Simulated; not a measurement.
# C₃H₄F₄: inputs that go wrong

3 inputs were typed for C₃H₄F₄. Each is run as it stands; the log then has to tell whether the result can be used.

The runs use an electronic-structure code, Gaussian basis; the settings change from run to run.

### Step 1. The relaxed structure

The geometry comes from an earlier relaxation with PBE0-D4 in a triple-zeta def2 set; it is a stationary point, not always the lowest conformer.

11 atoms, charge 0, spin multiplicity 1.

Atoms are counted from 1 here; the program's logs count them from 0.

Bond lengths: C1–C2 1.504 Å, C1–H8 1.090 Å, C1–H9 1.091 Å, C1–H10 1.090 Å, C2–F3 1.376 Å, C2–C4 1.523 Å, C2–H11 1.095 Å, C4–F5 1.333 Å, C4–F6 1.340 Å, C4–F7 1.332 Å. Angles: C2–C1–H8 110.4°, C2–C1–H9 110.5°, C2–C1–H10 109.2°, H8–C1–H9 109.1°, H8–C1–H10 108.9°, H9–C1–H10 108.7°, C1–C2–F3 110.1°, C1–C2–C4 112.9°, C1–C2–H11 111.8°, F3–C2–C4 107.2°, F3–C2–H11 107.9°, C4–C2–H11 106.7°, C2–C4–F5 112.1°, C2–C4–F6 109.7°, C2–C4–F7 111.3°, F5–C4–F6 107.9°, F5–C4–F7 107.8°, F6–C4–F7 107.8°.

### Step 2. Input 1

in.yaml

```yaml
crystal:
  periodic: [false, false, false]
  atoms:
    - {symbol: C, position_ang: [-0.121419, -1.295689, -0.187421]}
    - {symbol: C, position_ang: [0.530141, -0.032404, 0.305438]}
    - {symbol: F, position_ang: [1.760712, 0.128886, -0.288788]}
    - {symbol: C, position_ang: [-0.287636, 1.214894, -0.004294]}
    - {symbol: F, position_ang: [-0.521569, 1.350360, -1.310051]}
    - {symbol: F, position_ang: [-1.470500, 1.147499, 0.621205]}
    - {symbol: F, position_ang: [0.332807, 2.316905, 0.414975]}
    - {symbol: H, position_ang: [-0.256542, -1.257574, -1.268845]}
    - {symbol: H, position_ang: [-1.093172, -1.434480, 0.288121]}
    - {symbol: H, position_ang: [0.512734, -2.147070, 0.060085]}
    - {symbol: H, position_ang: [0.679945, -0.048327, 1.389974]}
basis:
  gaussian: {orbitals: x2c-TZVPPall}
total_charge: 1
magnetization: {spin_polarized: true, initial_magnetization: 1}
hamiltonian: {xc: {name: CCSD(T)}, dispersion: d3bj}
accuracy: high
```

On the command line:

```sh
dft run in.yaml --threads 4 --pin off --events-out ev --progress --plain --max-ram 11315MiB
```

The program printed:

```text
Error: YAML parse error: error: line 19 column 19: hamiltonian.xc: no functional is named "CCSD(T)"; the names, which are not case-sensitive, are SVWN5, SPW92, PBE, PBE0, PBEsol, revPBE, revPBE0, RPBE, rPW86-PBE, HSE06, wPBEh, LC-wPBE, HISS, HF, BLYP, B3LYP, B3LYP5, BHLYP, CAM-B3LYP, r2SCAN, r2SCANh, r2SCAN0, r2SCAN50, B97, wB97, wB97X, wB97X-V, B97M-V, wB97M-V, B2PLYP, B2GP-PLYP, PBE0-DH, PBE-QIDH
  --> <input>:19:19
   |
17 | total_charge: 1
18 | magnetization: {spin_polarized: true, initial_magnetization: 1}
19 | hamiltonian: {xc: {name: CCSD(T)}, dispersion: d3bj}
   |                   ^ hamiltonian.xc: no functional is named "CCSD(T)"; the names, which are not case-sensitive, are SVWN5, SPW92, PBE, PBE0, PBEsol, revPBE, revPBE0, RPBE, rPW86-PBE, HSE06, wPBEh, LC-wPBE, HISS, HF, BLYP, B3LYP, B3LYP5, BHLYP, CAM-B3LYP, r2SCAN, r2SCANh, r2SCAN0, r2SCAN50, B97, wB97, wB97X, wB97X-V, B97M-V, wB97M-V, B2PLYP, B2GP-PLYP, PBE0-DH, PBE-QIDH
20 | accuracy: high
   |
```

Run time: 0.05 s. Hardware: 4 threads of Arm Neoverse V1, shared host.

Diagnosis: The program refused the input. The method's name isn't one that the program takes here. It also asks for charge 1 and multiplicity 2, another species or state than the molecule above. Fix: set xc to hf, put the coupled-cluster method under correlation, and drop any dispersion key, and set charge and spin to those of the species named.

### Step 3. Input 2

in.yaml

```yaml
crystal:
  periodic: [false, false, false]
  atoms:
    - {symbol: C, position_ang: [-0.121419, -1.295689, -0.187421]}
    - {symbol: C, position_ang: [0.530141, -0.032404, 0.305438]}
    - {symbol: F, position_ang: [1.760712, 0.128886, -0.288788]}
    - {symbol: C, position_ang: [-0.287636, 1.214894, -0.004294]}
    - {symbol: F, position_ang: [-0.521569, 1.350360, -1.310051]}
    - {symbol: F, position_ang: [-1.470500, 1.147499, 0.621205]}
    - {symbol: F, position_ang: [0.332807, 2.316905, 0.414975]}
    - {symbol: H, position_ang: [-0.256542, -1.257574, -1.268845]}
    - {symbol: H, position_ang: [-1.093172, -1.434480, 0.288121]}
    - {symbol: H, position_ang: [0.512734, -2.147070, 0.060085]}
    - {symbol: H, position_ang: [0.679945, -0.048327, 1.389974]}
basis:
  gaussian: {orbitals: aug-pcseg-2}
magnetization: {spin_polarized: true, initial_magnetization: 1}
hamiltonian: {xc: {name: B3LYP}, dispersion: d3bj}
accuracy: high
output: {forces: true}
```

Launched as before.

The program printed:

```text
Error: a molecule whose nuclei and cores have a total charge of 58 cannot have a net charge of 0 together with 1 unpaired electrons
```

Run time: 0.05 s. Hardware: 4 threads of Arm Neoverse V1, shared host.

What is wrong: The program refused the input. The number of unpaired electrons doesn't fit the electron count. To mend it, make charge and initial_magnetization agree: an even electron count takes an even number of unpaired electrons.

### Step 4. Input 3

in.yaml

```yaml
crystal:
  periodic: [false, false, false]
  atoms:
    - {symbol: C, position_ang: [-0.267122, -2.850516, -0.412325]}
    - {symbol: C, position_ang: [1.166310, -0.071288, 0.671964]}
    - {symbol: F, position_ang: [3.873567, 0.283549, -0.635333]}
    - {symbol: C, position_ang: [-0.632800, 2.672766, -0.009447]}
    - {symbol: F, position_ang: [-1.147453, 2.970792, -2.882113]}
    - {symbol: F, position_ang: [-3.235100, 2.524498, 1.366651]}
    - {symbol: F, position_ang: [0.732176, 5.097191, 0.912946]}
    - {symbol: H, position_ang: [-0.564392, -2.766663, -2.791458]}
    - {symbol: H, position_ang: [-2.404978, -3.155856, 0.633867]}
    - {symbol: H, position_ang: [1.128015, -4.723553, 0.132188]}
    - {symbol: H, position_ang: [1.495879, -0.106320, 3.057942]}
basis:
  gaussian: {orbitals: def2-SVP}
total_charge: 1
magnetization: {spin_polarized: true, initial_magnetization: 1}
hamiltonian: {xc: {name: HF}}
correlation: {method: bccd_t}
scf: {lower_state_search: off}
```

Launched as before.

The program printed:

```text
Functional definition: HF
  name "HF"
  cite "Fock, Z. Phys. 61, 126 (1930) doi:10.1007/BF01340294"
  parent pbe
  exchange = exact_x
  correlation = 0
these checks for a lower state are left out or cut short: stability, starts, cluster_reference, orbital_swaps, neighbouring_geometries, increment
1156 factors; integrals over basis functions are off by at most 3.9e-4 eV
mean field evaluation 1: about -13855.1609 eV, gradient 7.5e1 eV
mean field evaluation 2: about -13855.1612 eV, gradient 7.5e1 eV
mean field evaluation 4: about -13796.7162 eV, gradient 9.4e1 eV
mean field evaluation 8: about -13877.6496 eV, gradient 4.1e1 eV
mean field evaluation 16: about -13923.1453 eV, gradient 9.3e-1 eV
mean field evaluation 32: about -13923.9365 eV, gradient 2.1e-2 eV
mean field -13923.94305988 eV, -511.6954694630 hartree, gradient 2.9e-6 eV, S^2 6.563438; 0 other end points of the search recorded, 0 dependent functions left out
7 core orbitals not correlated: weight in the atoms' cores, before any rotation towards them, 1.000 or more for the frozen orbitals, at most 0.000 for the correlated occupied ones
reference -13923.94305988 eV, -511.6954694630 hartree; 22, 21 occupied and 89, 90 virtual orbitals, 1156 factors
second order -19.31530823 eV of doubles, -0.00000000 eV of singles
cycle   1  -21.40369701 eV  change    -2.1e0 eV  update   1.1e-1
cycle   2  -22.19722597 eV  change   -7.9e-1 eV  update   5.7e-2
cycle   3  -22.42304788 eV  change   -2.3e-1 eV  update   4.4e-2
cycle   4  -22.46450836 eV  change   -4.1e-2 eV  update   2.7e-2
cycle   5  -22.46147056 eV  change    3.0e-3 eV  update   2.2e-2
cycle   6  -22.49965195 eV  change   -3.8e-2 eV  update   1.7e-2
cycle   7  -22.51387111 eV  change   -1.4e-2 eV  update   1.3e-2
cycle   8  -22.51452154 eV  change   -6.5e-4 eV  update   1.1e-2
cycle   9  -22.53908665 eV  change   -2.5e-2 eV  update   9.9e-3
cycle  10  -22.56179390 eV  change   -2.3e-2 eV  update   9.2e-3
cycle  11  -22.57331150 eV  change   -1.2e-2 eV  update   8.5e-3
cycle  12  -22.58277136 eV  change   -9.5e-3 eV  update   8.0e-3
cycle  13  -22.60630714 eV  change   -2.4e-2 eV  update   7.3e-3
cycle  14  -22.61179750 eV  change   -5.5e-3 eV  update   6.7e-3
cycle  15  -22.61405941 eV  change   -2.3e-3 eV  update   6.2e-3
cycle  16  -22.63489835 eV  change   -2.1e-2 eV  update   6.0e-3
cycle  17  -22.63957961 eV  change   -4.7e-3 eV  update   6.0e-3
cycle  18  -22.64872217 eV  change   -9.1e-3 eV  update   5.3e-3
cycle  19  -22.65846637 eV  change   -9.7e-3 eV  update   5.5e-3
cycle  20  -22.64516095 eV  change    1.3e-2 eV  update   5.9e-3
cycle  21  -22.63563851 eV  change    9.5e-3 eV  update   5.4e-3
cycle  22  -22.63999453 eV  change   -4.4e-3 eV  update   4.9e-3
cycle  23  -22.66043155 eV  change   -2.0e-2 eV  update   4.6e-3
cycle  24  -22.62415880 eV  change    3.6e-2 eV  update   5.6e-3
cycle  25  -22.64873604 eV  change   -2.5e-2 eV  update   4.1e-3
Error: SIGTERM received: run cancelled behind 53 evaluations of the mean field
```

Run time: 92 s. Hardware: 4 threads of Arm Neoverse V1, shared host.

What is wrong: Time ran out. The geometry is stretched to more than twice its size. The shortest distance is 2.40 Å (C1–H10), against 1.09 Å in the relaxed molecule. It also asks for charge 1 and multiplicity 2, another species or state than the molecule above. Cure: use the relaxed coordinates, and set charge and spin to those of the species named.

### Step 5. How the tries ended

```
input                 level    ended                                                            cause    time
    1  CCSD(T)/x2c-TZVPPall  refused          the method's name isn't one that the program takes here  0.05 s
    2     B3LYP/aug-pcseg-2  refused  the number of unpaired electrons doesn't fit the electron count  0.05 s
    3      BCCD(T)/def2-SVP  timeout            the geometry is stretched to more than twice its size    92 s
```

In words: 2 refused, 1 timeout. A refusal costs next to no computing time.
